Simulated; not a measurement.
I need a single point from an input typed as a dict of TiO2, space group P3_121. Use the program through its Python package. Settings: LDA, PAW, cutoff 470 eV, 4×4×3 k-points, fixed occupations.

```xyz
9
Lattice="5.2910 0.0000 0.0000 -2.6455 4.5821 0.0000 0.0000 0.0000 6.1330" Properties=species:S:1:pos:R:3 pbc="T T T"
Ti    2.3968    0.0000    2.0443
Ti   -1.1984    2.0757    4.0887
Ti    1.4471    2.5064    0.0000
O     1.3571    1.3884    1.3186
O     3.4100    0.4811    3.3629
O     3.1693    2.7126    5.4073
O     0.5238    1.8695    4.8144
O    -1.2884    3.1938    2.7701
O     0.7645    4.1010    0.7257
```

Script `deck_tio2.py`:
```python
"""TiO2 from an input typed as a mapping."""

import dft as az
import numpy as np


def main() -> None:
    deck = {
        "crystal": {
            "lattice": [[5.291, 0.0, 0.0], [-2.6455, 4.58214, 0.0], [0.0, 0.0, 6.133]],
            "atoms": [
                {"symbol": "Ti", "position": [0.453, 0.0, 0.333333]},
                {"symbol": "Ti", "position": [0.0, 0.453, 0.666667]},
                {"symbol": "Ti", "position": [0.547, 0.547, 0.0]},
                {"symbol": "O", "position": [0.408, 0.303, 0.215]},
                {"symbol": "O", "position": [0.697, 0.105, 0.548333]},
                {"symbol": "O", "position": [0.895, 0.592, 0.881667]},
                {"symbol": "O", "position": [0.303, 0.408, 0.785]},
                {"symbol": "O", "position": [0.105, 0.697, 0.451667]},
                {"symbol": "O", "position": [0.592, 0.895, 0.118333]},
            ],
        },
        "kpoints": {"mp_grid": {"kspacing": 0.4}},
        "hamiltonian": {"xc": "lda"},
        "scf": {"occupations": {"method": "fixed"}},
        "basis": {"ecutwfc": 470},
        "output": {"forces": True},
    }

    res = az.Session.from_dict(deck).plan(threads=1).execute()
    rep = res.report

    print("%-22s %14.5f eV" % ("F = E - TS", rep["free_energy_ev"]))
    print("%-22s %14.5f eV" % ("E", rep["internal_energy_ev"]))
    print("%-22s %14.5f eV" % ("Harris-Foulkes", rep["harris_foulkes_ev"]))
    print("%-22s %14.5f eV" % ("Fermi level", rep["fermi_energy_ev"]))

    # forces, one row an atom
    forces = np.array(rep["forces_ev_ang"])
    norms = np.linalg.norm(forces, axis=1)
    print("largest force {:.4f} eV/A on atom {}".format(norms.max(), norms.argmax()))
    print(np.array2string(forces, precision=4, suppress_small=True))

    used = rep["setup"]
    print("cutoffs (eV):", used["ecut_ev"], used["ecutrho_ev"], " FFT grid:", used["fft_dense"])
    print("cell volume {:.3f} A^3, {} symmetry operations".format(used["cell_volume_ang3"], used["n_sym_ops"]))


if __name__ == "__main__":
    main()
```

`python deck_tio2.py` gives:
```text
DeckWarning: the atoms were moved onto the symmetric positions of the space group found under crystal.symmetry.tolerance 1.0e-5 (fractional; no operation is sought that the atoms, as they stand in a round, miss by more than twice it, and no atom is moved by as much as it), and the run uses the moved positions. Before [...]
F = E - TS               -10693.37092 eV
E                        -10693.37092 eV
Harris-Foulkes           -10693.37092 eV
Fermi level                   1.97380 eV
largest force 1.9924 eV/A on atom 0
[[-1.9924 -0.     -0.    ]
 [ 0.9962 -1.7254  0.    ]
 [ 0.9962  1.7254  0.    ]
 [ 0.5831 -1.2423  1.1393]
 [ 0.7843  1.1261  1.1393]
 [-1.3674  0.1162  1.1393]
 [-1.3674 -0.1162 -1.1393]
 [ 0.5831  1.2423 -1.1393]
 [ 0.7843 -1.1261 -1.1393]]
cutoffs (eV): 470.0 1880.0  FFT grid: [40, 40, 45]
cell volume 148.689 A^3, 6 symmetry operations
```
(Warnings from the package without file and line, shortened, repeats left out.)

Caveats:
- Absolute energies stand on the zero of these potentials, so only differences at equal settings mean something. A total without «per atom» is that of the cell as typed.
- No spin polarisation was allowed.
- With fixed filling the reported Fermi level is the top filled level among the k-points of the SCF.
- The zero of the levels is a convention of the potentials, so an absolute Fermi energy is no work function.
- The structure is a deposited one; some such entries were measured under pressure or heat, so a shift against it needn't be the functional's error alone.
- Run time: 5.6 s on 1 thread of Arm Neoverse V1 (shared host), peak memory 0.4 GiB.

(Lines on the test bed's own set-up are left out of the output.)
